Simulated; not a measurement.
Crystal: MgSb2.

```
CELL_PARAMETERS angstrom
5.43183 0.00000 0.00000
0.00000 1.65186 8.60040
0.00000 -1.65186 8.60040
ATOMIC_POSITIONS crystal
Sb 0.50000 0.45179 0.45179
Sb 0.00000 0.66011 0.66011
Sb 0.00000 0.32799 0.32799
Sb 0.00000 0.00193 0.00193
Mg 0.50000 0.78241 0.78241
Mg 0.50000 0.10911 0.10911
```

The cell comes from a database or a generator and needn't be the stable form of this composition.

* Program: an electronic-structure code
* Task: single point
* Functional: PBE
* Potentials or basis: built-in PAW
* Cutoff: 420 eV (not typed: the program's choice for these potentials)
* k mesh: 5 × 8 × 8
* Occupations: fermi-dirac, width 0.05 eV
* Spin: no spin polarisation

On this cell: pressure 0.5 GPa; largest force 0.203 eV/Å; band gap on the k mesh none (metal or under the smearing width).

The same run follows on a disturbed copy (atoms moved at random, drawn with an rms of 0.05 Å):

```
Sb Mg
1.0
     5.43183    0.00000    0.00000
     0.00000    1.65186    8.60040
     0.00000   -1.65186    8.60040
Sb Mg
4 2
Direct
  0.49373 0.45837 0.44439
  0.00302 0.65621 0.65464
  0.99524 0.32552 0.32984
  0.00902 0.00877 0.98835
  0.50106 0.77328 0.79114
  0.50349 0.11538 0.10045
```

Task: What changes?

Result: The energy (extrapolated to zero smearing) moves by +2.5 meV/atom; pressure 0.6 GPa; largest force 0.333 eV/Å; band gap on the k mesh none (metal or under the smearing width).

Forces on the atoms (eV/Å):
```
Sb   0.145  0.016  0.053
Sb  -0.015 -0.005  0.256
Sb   0.014 -0.017 -0.332
Sb  -0.140 -0.002 -0.127
Mg  -0.031  0.020  0.041
Mg   0.027 -0.013  0.110
```

Stress tensor (GPa, compression positive):
```
-0.29  0.00 -0.07
 0.00  1.21  0.04
-0.07  0.04  0.94
```

Of two timed runs behind this (PBE single point; inputs of 6 atoms), the shorter took 40 s of wall time and the longer 1.9 min, on 2 threads of Intel Xeon at 2.5 GHz (Skylake/Cascade Lake). Launch command: `dft run input.yaml --threads 2 --pin off --max-ram 5120MiB --backend cpu --events-out ev --progress --plain --runs-dir out`. The hosts were shared with other jobs. The program was a development build.
